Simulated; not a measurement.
**C₃H₈BF₂N: single points with varied inputs**

Aim: run C₃H₈BF₂N under a spread of inputs, and see what each costs and gives.

Computed with an electronic-structure code, Gaussian basis. Level: the settings change from run to run.

## Step 1: The molecule

The geometry comes from an earlier relaxation with PBE0-D4 in a triple-zeta def2 set; it is a stationary point, not always the lowest conformer.

SMILES `CCN(C)B(F)F`, 15 atoms, charge 0, spin multiplicity 1.

Atoms are counted from 1 here; the program's logs count them from 0.

Bond lengths: C1–C2 1.513 Å, C1–H8 1.090 Å, C1–H9 1.092 Å, C1–H10 1.090 Å, C2–N3 1.453 Å, C2–H11 1.099 Å, C2–H12 1.099 Å, N3–C4 1.448 Å, N3–B5 1.395 Å, C4–H13 1.096 Å, C4–H14 1.088 Å, C4–H15 1.096 Å, B5–F6 1.337 Å, B5–F7 1.332 Å. Angles: C2–C1–H8 112.0°, C2–C1–H9 108.4°, C2–C1–H10 112.0°, H8–C1–H9 108.1°, H8–C1–H10 108.1°, H9–C1–H10 108.1°, C1–C2–N3 116.9°, C1–C2–H11 109.1°, C1–C2–H12 109.1°, N3–C2–H11 107.8°, N3–C2–H12 107.7°, H11–C2–H12 105.8°, C2–N3–C4 111.8°, C2–N3–B5 128.1°, C4–N3–B5 120.1°, N3–C4–H13 110.7°, N3–C4–H14 110.6°, N3–C4–H15 110.6° and more.

Coordinates:

```
atom    x (Å)    y (Å)    z (Å)
  C1  -0.0100  -1.9598  -0.1344
  C2   0.5154  -0.5929  -0.5135
  N3  -0.1028   0.5522   0.1339
  C4   0.4833   1.8002  -0.3077
  B5  -1.1327   0.5569   1.0755
  F6  -1.5860   1.7103   1.5759
  F7  -1.7271  -0.5422   1.5367
  H8  -1.0676  -2.0726  -0.3740
  H9   0.5473  -2.7112  -0.6977
 H10   0.1198  -2.1680   0.9279
 H11   1.5938  -0.5530  -0.3065
 H12   0.4150  -0.4584  -1.5993
 H13   1.5550   1.8269  -0.0790
 H14   0.0035   2.6437   0.1832
 H15   0.3711   1.9175  -1.3916
```

## Step 2: SVWN5/def2-SVP

Set apart from the defaults: unrestricted orbitals, atoms shaken by 0.15 Å, relativity set to scalar, the search for lower states set to off.

Input file in.yaml:

```yaml
crystal:
  periodic: [false, false, false]
  atoms:
    - {symbol: C, position_ang: [-0.045425, -2.180376, -0.017306]}
    - {symbol: C, position_ang: [0.630914, -0.501374, -0.552545]}
    - {symbol: N, position_ang: [0.132618, 0.296518, 0.288168]}
    - {symbol: C, position_ang: [0.415135, 1.621707, -0.624904]}
    - {symbol: B, position_ang: [-1.422777, 0.770715, 1.104368]}
    - {symbol: F, position_ang: [-1.763690, 1.891125, 1.262933]}
    - {symbol: F, position_ang: [-1.729653, -0.648759, 1.615109]}
    - {symbol: H, position_ang: [-1.138358, -2.043344, -0.299228]}
    - {symbol: H, position_ang: [0.642036, -2.499808, -0.592931]}
    - {symbol: H, position_ang: [-0.038815, -1.974515, 0.828365]}
    - {symbol: H, position_ang: [1.565138, -0.607931, -0.488268]}
    - {symbol: H, position_ang: [0.552909, -0.615578, -1.678023]}
    - {symbol: H, position_ang: [1.458484, 1.876008, 0.118832]}
    - {symbol: H, position_ang: [-0.251410, 2.576859, 0.117470]}
    - {symbol: H, position_ang: [0.266101, 1.846926, -1.593450]}
basis:
  gaussian: {orbitals: def2-SVP}
magnetization: {spin_polarized: true, initial_magnetization: 0}
hamiltonian: {xc: {name: SVWN5}, pseudopotentials: {relativity: scalar}}
scf: {lower_state_search: off}
output: {forces: true}
```

On the command line:

```bash
$ dft run in.yaml --threads 4 --pin off --events-out ev --progress --plain --max-ram 11315MiB
```

Standard output (excerpt; [...] marks lines left out):

```text
Functional definition: SVWN5
  name "SVWN5"
  cite "Dirac, Proc. Camb. Phil. Soc. 26, 376 (1930) doi:10.1017/S0305004100016108"
  cite "Slater, Phys. Rev. 81, 385 (1951) doi:10.1103/PhysRev.81.385"
  cite "Vosko, Wilk & Nusair, Can. J. Phys. 58, 1200 (1980) doi:10.1139/p80-159"
[...]
1560 factors; their error is unknown
[...]
mean field -10747.77142582 eV, -394.9733147978 hartree, gradient 3.4e-6 eV, S^2 0.000000; 0 other end points of the search recorded, 0 dependent functions left out
[...]
reference -10747.77146009 eV, -394.9733160571 hartree; 28, 28 occupied and 110, 110 virtual orbitals, 1560 factors
Total energy: -10747.77146009 eV, -394.9733160571 hartree
Relativity: scalar
Atom 0 at    -0.045425    -2.180376    -0.017306 Å, force    -5.630118     3.503659   -11.946496 eV/Å
Atom 1 at     0.630914    -0.501374    -0.552545 Å, force    -6.842256    -9.160866    -3.610975 eV/Å
Atom 2 at     0.132618     0.296518     0.288168 Å, force    -7.150537    11.206247     2.010361 eV/Å
Atom 3 at     0.415135     1.621707    -0.624904 Å, force     1.744000     2.762673    13.685830 eV/Å
Atom 4 at    -1.422777     0.770715     1.104368 Å, force     6.678798   -14.700843    -2.841210 eV/Å
Atom 5 at    -1.763690     1.891125     1.262933 Å, force    -2.776344     6.415171     1.750535 eV/Å
Atom 6 at    -1.729653    -0.648759     1.615109 Å, force    -0.400713     4.993792    -0.594613 eV/Å
Atom 7 at    -1.138358    -2.043344    -0.299228 Å, force     1.101613    -0.644911    -0.481395 eV/Å
Atom 8 at     0.642036    -2.499808    -0.592931 Å, force     5.083232    -4.361814    -4.081852 eV/Å
Atom 9 at    -0.038815    -1.974515     0.828365 Å, force     1.090257     2.558537    15.556113 eV/Å
Atom 10 at     1.565138    -0.607931    -0.488268 Å, force     9.095033    -1.137072     1.252496 eV/Å
Atom 11 at     0.552909    -0.615578    -1.678023 Å, force    -1.254223     0.848776    -0.024953 eV/Å
Atom 12 at     1.458484     1.876008     0.118832 Å, force    -1.995615    -0.144320    -3.469918 eV/Å
Atom 13 at    -0.251410     2.576859     0.117470 Å, force     1.711588    -2.179114    -2.654133 eV/Å
Atom 14 at     0.266101     1.846926    -1.593450 Å, force    -0.454714     0.040085    -4.549790 eV/Å
Dipole moment:    -0.088781     0.557370    -0.118222 e Å
Checks for a lower state left out: stability, starts, cluster_reference, orbital_swaps, neighbouring_geometries, increment
```

Wall time 1.3 s (4 threads of Arm Neoverse V1, shared host).

Largest force 16.395 eV/Å, dipole 2.77 D, ⟨S²⟩ 0.000.

## Step 3: PBE0/def2-TZVPP

Options: charge -1, multiplicity 2, restricted open-shell orbitals.

Input file in.yaml:

```yaml
crystal:
  periodic: [false, false, false]
  atoms:
    - {symbol: C, position_ang: [-0.009998, -1.959839, -0.134370]}
    - {symbol: C, position_ang: [0.515419, -0.592939, -0.513459]}
    - {symbol: N, position_ang: [-0.102802, 0.552197, 0.133878]}
    - {symbol: C, position_ang: [0.483344, 1.800213, -0.307707]}
    - {symbol: B, position_ang: [-1.132693, 0.556851, 1.075501]}
    - {symbol: F, position_ang: [-1.585975, 1.710320, 1.575854]}
    - {symbol: F, position_ang: [-1.727083, -0.542245, 1.536710]}
    - {symbol: H, position_ang: [-1.067567, -2.072618, -0.374006]}
    - {symbol: H, position_ang: [0.547324, -2.711246, -0.697677]}
    - {symbol: H, position_ang: [0.119782, -2.167988, 0.927905]}
    - {symbol: H, position_ang: [1.593750, -0.552988, -0.306459]}
    - {symbol: H, position_ang: [0.414960, -0.458391, -1.599282]}
    - {symbol: H, position_ang: [1.554965, 1.826857, -0.079029]}
    - {symbol: H, position_ang: [0.003547, 2.643749, 0.183183]}
    - {symbol: H, position_ang: [0.371128, 1.917467, -1.391643]}
basis:
  gaussian: {orbitals: def2-TZVPP}
total_charge: -1
magnetization: {spin_polarized: false, initial_magnetization: 1}
hamiltonian: {xc: {name: PBE0}}
output: {forces: true}
```

The command is unchanged.

Standard output (excerpt; [...] marks lines left out):

```text
Functional definition: PBE0
  name "PBE0"
  cite "Adamo & Barone, J. Chem. Phys. 110, 6158 (1999) doi:10.1063/1.478522"
  cite "Perdew, Burke & Ernzerhof, Phys. Rev. Lett. 77, 3865 (1996) doi:10.1103/PhysRevLett.77.3865"
  parent pbe
[...]
1648 factors; their error is unknown
[...]
mean field -10836.57358297 eV, -398.2367338808 hartree, gradient 1.1e-5 eV, S^2 0.750000; 7 other end points of the search recorded, 0 dependent functions left out
[...]
reference -10836.57362487 eV, -398.2367354207 hartree; 29, 28 occupied and 300, 301 virtual orbitals, 1648 factors
Total energy: -10836.57362487 eV, -398.2367354207 hartree
Atom 0 at    -0.009998    -1.959839    -0.134370 Å, force    -0.136324     0.076324     0.130033 eV/Å
Atom 1 at     0.515419    -0.592939    -0.513459 Å, force    -0.192504     0.023242     0.178142 eV/Å
[...]
Atom 5 at    -1.585975     1.710320     1.575854 Å, force    -0.180937     0.328056     0.184566 eV/Å
Atom 6 at    -1.727083    -0.542245     1.536710 Å, force    -0.213898    -0.256688     0.170738 eV/Å
Atom 7 at    -1.067567    -2.072618    -0.374006 Å, force    -0.071088     0.015999    -0.085136 eV/Å
Atom 8 at     0.547324    -2.711246    -0.697677 Å, force     0.181494    -0.150808    -0.176777 eV/Å
Atom 9 at     0.119782    -2.167988     0.927905 Å, force     0.079343     0.004483     0.078861 eV/Å
Atom 10 at     1.593750    -0.552988    -0.306459 Å, force     0.212571     0.012867     0.126450 eV/Å
Atom 11 at     0.414960    -0.458391    -1.599282 Å, force    -0.103558     0.037584    -0.221284 eV/Å
Atom 12 at     1.554965     1.826857    -0.079029 Å, force     0.233020    -0.082015     0.178462 eV/Å
Atom 13 at     0.003547     2.643749     0.183183 Å, force    -0.014204     0.070687     0.017650 eV/Å
Atom 14 at     0.371128     1.917467    -1.391643 Å, force    -0.157710    -0.048811    -0.252152 eV/Å
Dipole moment:    -0.104000     0.009180     0.089119 e Å
```

Run time: 29 s. Hardware: 4 threads of Arm Neoverse V1, shared host; peak memory 1.4 GiB.

Largest force 0.810 eV/Å.

## Step 4: PBE-QIDH/cc-pVTZ-DK

Options: charge +1, multiplicity 2, atoms shaken by 0.08 Å.

Input file in.yaml:

```yaml
crystal:
  periodic: [false, false, false]
  atoms:
    - {symbol: C, position_ang: [0.050265, -1.985353, -0.209433]}
    - {symbol: C, position_ang: [0.512643, -0.559822, -0.505979]}
    - {symbol: N, position_ang: [-0.170660, 0.573576, 0.063409]}
    - {symbol: C, position_ang: [0.546278, 1.563491, -0.248905]}
    - {symbol: B, position_ang: [-1.252869, 0.630338, 1.086615]}
    - {symbol: F, position_ang: [-1.496004, 1.668947, 1.733820]}
    - {symbol: F, position_ang: [-1.663228, -0.440541, 1.404662]}
    - {symbol: H, position_ang: [-0.963016, -1.970522, -0.351262]}
    - {symbol: H, position_ang: [0.464229, -2.679700, -0.660368]}
    - {symbol: H, position_ang: [0.065823, -2.220653, 0.850714]}
    - {symbol: H, position_ang: [1.630320, -0.661223, -0.212124]}
    - {symbol: H, position_ang: [0.344627, -0.338963, -1.563413]}
    - {symbol: H, position_ang: [1.586588, 1.783909, -0.051981]}
    - {symbol: H, position_ang: [0.064291, 2.627120, 0.013179]}
    - {symbol: H, position_ang: [0.323594, 1.835067, -1.363892]}
basis:
  gaussian: {orbitals: cc-pVTZ-DK}
total_charge: 1
magnetization: {spin_polarized: true, initial_magnetization: 1}
hamiltonian: {xc: {name: PBE-QIDH}}
```

The command is unchanged.

Standard output (excerpt; [...] marks lines left out):

```text
Functional definition: PBE-QIDH
  name "PBE-QIDH"
  cite "Brémond, Sancho-García, Pérez-Jiménez & Adamo, J. Chem. Phys. 141, 031101 (2014) doi:10.1063/1.4890314"
  cite "Perdew, Burke & Ernzerhof, Phys. Rev. Lett. 77, 3865 (1996) doi:10.1103/PhysRevLett.77.3865"
[...]
1862 factors; integrals over basis functions are off by at most 1.3e-3 eV
[...]
mean field -10818.42938007 eV, -397.5699467228 hartree, gradient 6.3e-6 eV, S^2 0.762958; 0 other end points of the search recorded, 0 dependent functions left out
7 core orbitals not correlated: weight in the atoms' cores, before any rotation towards them, 1.000 or more for the frozen orbitals, at most 0.000 for the correlated occupied ones
reference -10818.42939277 eV, -397.5699471894 hartree; 21, 20 occupied and 294, 295 virtual orbitals, 1862 factors
second order -39.06528659 eV of doubles, -0.00000000 eV of singles
Total energy: -10831.45115496 eV, -398.0484881237 hartree
Relativity: scalar
```

It took 18 s on 4 threads of Arm Neoverse V1, shared host; peak memory 1.3 GiB.

⟨S²⟩ 0.763.

## Step 5: B2GP-PLYP/def2-TZVPD

This run has multiplicity 3, atoms shaken by 0.15 Å.

Input file in.yaml:

```yaml
crystal:
  periodic: [false, false, false]
  atoms:
    - {symbol: C, position_ang: [-0.158956, -2.067464, -0.013160]}
    - {symbol: C, position_ang: [0.654258, -0.570485, -0.530925]}
    - {symbol: N, position_ang: [0.119640, 0.370963, 0.056017]}
    - {symbol: C, position_ang: [0.373606, 1.661568, -0.057132]}
    - {symbol: B, position_ang: [-1.222958, 0.474409, 1.136972]}
    - {symbol: F, position_ang: [-1.292031, 1.678315, 1.171719]}
    - {symbol: F, position_ang: [-1.772819, -0.456992, 1.630037]}
    - {symbol: H, position_ang: [-1.165371, -1.961017, -0.476372]}
    - {symbol: H, position_ang: [0.412954, -2.707481, -0.956102]}
    - {symbol: H, position_ang: [-0.123464, -2.112954, 0.891943]}
    - {symbol: H, position_ang: [1.559901, -0.743075, -0.358583]}
    - {symbol: H, position_ang: [0.534078, -0.554639, -1.656578]}
    - {symbol: H, position_ang: [1.397594, 1.750878, -0.139453]}
    - {symbol: H, position_ang: [-0.052220, 2.656924, 0.279731]}
    - {symbol: H, position_ang: [0.332129, 1.849635, -1.303054]}
basis:
  gaussian: {orbitals: def2-TZVPD}
magnetization: {spin_polarized: true, initial_magnetization: 2}
hamiltonian: {xc: {name: B2GP-PLYP}}
```

Launched as before.

Standard output (excerpt; [...] marks lines left out):

```text
Functional definition: B2GP-PLYP
  name "B2GP-PLYP"
  cite "Karton, Tarnopolsky, Lamère, Schatz & Martin, J. Phys. Chem. A 112, 12868 (2008) doi:10.1021/jp801805p"
  cite "Becke, Phys. Rev. A 38, 3098 (1988) doi:10.1103/PhysRevA.38.3098"
  cite "Lee, Yang & Parr, Phys. Rev. B 37, 785 (1988) doi:10.1103/PhysRevB.37.785"
[...]
2299 factors; integrals over basis functions are off by at most 1.3e-3 eV
[...]
mean field -10812.84228253 eV, -397.3646246752 hartree, gradient 6.3e-6 eV, S^2 2.017946; 6 other end points of the search recorded, 0 dependent functions left out
7 core orbitals not correlated: weight in the atoms' cores, before any rotation towards them, 1.000 or more for the frozen orbitals, at most 0.000 for the correlated occupied ones
reference -10812.84241953 eV, -397.3646297098 hartree; 22, 20 occupied and 308, 310 virtual orbitals, 2299 factors
second order -40.53795684 eV of doubles, -0.00000000 eV of singles
Total energy: -10827.43608399 eV, -397.9009369868 hartree
```

Run time: 52 s. Hardware: 4 threads of Arm Neoverse V1, shared host; peak memory 2.1 GiB.

⟨S²⟩ 2.018.

## Step 6: revPBE/def2-SVPD

This run has atoms shaken by 0.15 Å, D4 dispersion.

Input file in.yaml:

```yaml
crystal:
  periodic: [false, false, false]
  atoms:
    - {symbol: C, position_ang: [0.180078, -1.958718, 0.106797]}
    - {symbol: C, position_ang: [0.523646, -0.343395, -0.674390]}
    - {symbol: N, position_ang: [0.118429, 0.364111, 0.210866]}
    - {symbol: C, position_ang: [0.268549, 1.896667, -0.481408]}
    - {symbol: B, position_ang: [-1.070065, 0.359847, 0.918078]}
    - {symbol: F, position_ang: [-1.638577, 1.782037, 1.668576]}
    - {symbol: F, position_ang: [-1.498375, -0.577810, 1.590994]}
    - {symbol: H, position_ang: [-1.072985, -1.873194, -0.494607]}
    - {symbol: H, position_ang: [0.600334, -2.877574, -0.459686]}
    - {symbol: H, position_ang: [-0.130987, -2.055890, 0.602287]}
    - {symbol: H, position_ang: [1.580010, -0.272087, -0.310650]}
    - {symbol: H, position_ang: [0.565400, -0.317759, -1.570621]}
    - {symbol: H, position_ang: [1.718579, 1.922180, -0.347238]}
    - {symbol: H, position_ang: [-0.215553, 2.638662, -0.014251]}
    - {symbol: H, position_ang: [0.427387, 1.929475, -1.215642]}
basis:
  gaussian: {orbitals: def2-SVPD}
hamiltonian: {xc: {name: revPBE}, dispersion: d4}
```

Same command.

Standard output:

```text
Functional definition: revPBE
  name "revPBE"
  cite "Zhang & Yang, Phys. Rev. Lett. 80, 890 (1998) doi:10.1103/PhysRevLett.80.890"
  cite "Perdew, Burke & Ernzerhof, Phys. Rev. Lett. 77, 3865 (1996) doi:10.1103/PhysRevLett.77.3865"
  parameter kappa = 1.245
  parameter beta = 0.06672455060314922
  exchange = pbe_x(kappa = kappa, mu = beta*pi^2/3)
  correlation = pbe_c(beta = beta)
1723 factors; their error is unknown
mean field evaluation 1: about -10785.3883 eV, gradient 9.4e1 eV
mean field evaluation 2: about -10740.9328 eV, gradient 1.6e2 eV
mean field evaluation 4: about -10805.1457 eV, gradient 2.3e1 eV
mean field evaluation 8: about -10806.2581 eV, gradient 2.9e-1 eV
mean field evaluation 16: about -10806.1789 eV, gradient 1.1e-3 eV
mean field -10806.17889261 eV, -397.1197496121 hartree, gradient 4.1e-5 eV, S^2 0.000000; 0 other end points of the search recorded, 0 dependent functions left out
reference -10806.17896467 eV, -397.1197522603 hartree; 28, 28 occupied and 182, 182 virtual orbitals, 1723 factors
Total energy: -10807.34566219 eV, -397.1626276035 hartree
```

Wall time 2.6 s (4 threads of Arm Neoverse V1, shared host).

## Step 7: LC-wPBE/aug-pcseg-2

Set apart from the defaults: atoms shaken by 0.15 Å.

Input file in.yaml:

```yaml
crystal:
  periodic: [false, false, false]
  atoms:
    - {symbol: C, position_ang: [0.210668, -1.640905, -0.361620]}
    - {symbol: C, position_ang: [0.655451, -0.760279, -0.578650]}
    - {symbol: N, position_ang: [0.028215, 0.287724, -0.036630]}
    - {symbol: C, position_ang: [0.634133, 1.912383, -0.543058]}
    - {symbol: B, position_ang: [-1.007601, 0.384131, 1.086376]}
    - {symbol: F, position_ang: [-1.778060, 1.794426, 1.495403]}
    - {symbol: F, position_ang: [-1.914070, -0.714139, 1.420164]}
    - {symbol: H, position_ang: [-1.226277, -2.038065, -0.445632]}
    - {symbol: H, position_ang: [0.516609, -2.732805, -0.825292]}
    - {symbol: H, position_ang: [0.063631, -2.123063, 0.919557]}
    - {symbol: H, position_ang: [1.503571, -0.539225, -0.401503]}
    - {symbol: H, position_ang: [0.528373, -0.487283, -1.592541]}
    - {symbol: H, position_ang: [1.742440, 1.623381, -0.310654]}
    - {symbol: H, position_ang: [0.207268, 2.365515, 0.284323]}
    - {symbol: H, position_ang: [0.324197, 1.949313, -1.508711]}
basis:
  gaussian: {orbitals: aug-pcseg-2}
hamiltonian: {xc: {name: LC-wPBE}}
```

The command is unchanged.

Standard output (excerpt; [...] marks lines left out):

```text
Functional definition: LC-wPBE
  name "LC-wPBE"
  cite "Vydrov & Scuseria, J. Chem. Phys. 125, 234109 (2006) doi:10.1063/1.2409292"
  cite "Heyd & Scuseria, J. Chem. Phys. 120, 7274 (2004) doi:10.1063/1.1668634"
  cite "Ernzerhof & Perdew, J. Chem. Phys. 109, 3313 (1998) doi:10.1063/1.476928"
  cite "Perdew, Burke & Ernzerhof, Phys. Rev. Lett. 77, 3865 (1996) doi:10.1103/PhysRevLett.77.3865"
  parent pbe
[...]
1874 factors; their error is unknown
1105 factors; integrals over basis functions are off by at most 4.0e-5 eV
[...]
mean field -10826.18585373 eV, -397.8549918724 hartree, gradient 2.5e-5 eV, S^2 0.000000; 0 other end points of the search recorded, 0 dependent functions left out
reference -10826.18585375 eV, -397.8549918728 hartree; 28, 28 occupied and 478, 478 virtual orbitals, 1874 factors
Total energy: -10826.18585375 eV, -397.8549918728 hartree
```

Wall time 16 s (4 threads of Arm Neoverse V1, shared host); peak memory 2 GiB.

## Step 8: PBEsol/def2-TZVP

This run has a point charge of 2.00 e beside it, D4 dispersion, high accuracy.

Input file in.yaml:

```yaml
crystal:
  periodic: [false, false, false]
  atoms:
    - {symbol: C, position_ang: [-0.009998, -1.959839, -0.134370]}
    - {symbol: C, position_ang: [0.515419, -0.592939, -0.513459]}
    - {symbol: N, position_ang: [-0.102802, 0.552197, 0.133878]}
    - {symbol: C, position_ang: [0.483344, 1.800213, -0.307707]}
    - {symbol: B, position_ang: [-1.132693, 0.556851, 1.075501]}
    - {symbol: F, position_ang: [-1.585975, 1.710320, 1.575854]}
    - {symbol: F, position_ang: [-1.727083, -0.542245, 1.536710]}
    - {symbol: H, position_ang: [-1.067567, -2.072618, -0.374006]}
    - {symbol: H, position_ang: [0.547324, -2.711246, -0.697677]}
    - {symbol: H, position_ang: [0.119782, -2.167988, 0.927905]}
    - {symbol: H, position_ang: [1.593750, -0.552988, -0.306459]}
    - {symbol: H, position_ang: [0.414960, -0.458391, -1.599282]}
    - {symbol: H, position_ang: [1.554965, 1.826857, -0.079029]}
    - {symbol: H, position_ang: [0.003547, 2.643749, 0.183183]}
    - {symbol: H, position_ang: [0.371128, 1.917467, -1.391643]}
basis:
  gaussian: {orbitals: def2-TZVP, point_charges: [{charge: 2.00, position_ang: [4.453, -0.569, 0.082]}]}
hamiltonian: {xc: {name: PBEsol}, dispersion: d4}
accuracy: high
```

Launched as before.

Standard output:

```text
Functional definition: PBEsol
  name "PBEsol"
  cite "Perdew et al., Phys. Rev. Lett. 100, 136406 (2008) doi:10.1103/PhysRevLett.100.136406"
  cite "Perdew, Burke & Ernzerhof, Phys. Rev. Lett. 77, 3865 (1996) doi:10.1103/PhysRevLett.77.3865"
  parent pbesol
  exchange = pbesol_x
  correlation = pbesol_c
4950 factors; integrals over basis functions are off by at most 2.8e-8 eV
mean field evaluation 1: about -10782.4180 eV, gradient 8.7e1 eV
mean field evaluation 2: about -10727.9013 eV, gradient 1.6e2 eV
mean field evaluation 4: about -10799.0190 eV, gradient 1.1e1 eV
mean field evaluation 8: about -10799.4498 eV, gradient 8.4e-1 eV
mean field evaluation 16: about -10799.4451 eV, gradient 9.2e-4 eV
mean field -10799.44510159 eV, -396.8722873567 hartree, gradient 6.4e-9 eV, S^2 0.000000; 0 other end points of the search recorded, 0 dependent functions left out
reference -10799.44510633 eV, -396.8722875307 hartree; 28, 28 occupied and 237, 237 virtual orbitals, 4950 factors
Total energy: -10799.54842265 eV, -396.8760843356 hartree
```

It took 17 s on 4 threads of Arm Neoverse V1, shared host; peak memory 2 GiB.

(Part 1 of 2 ends here.)
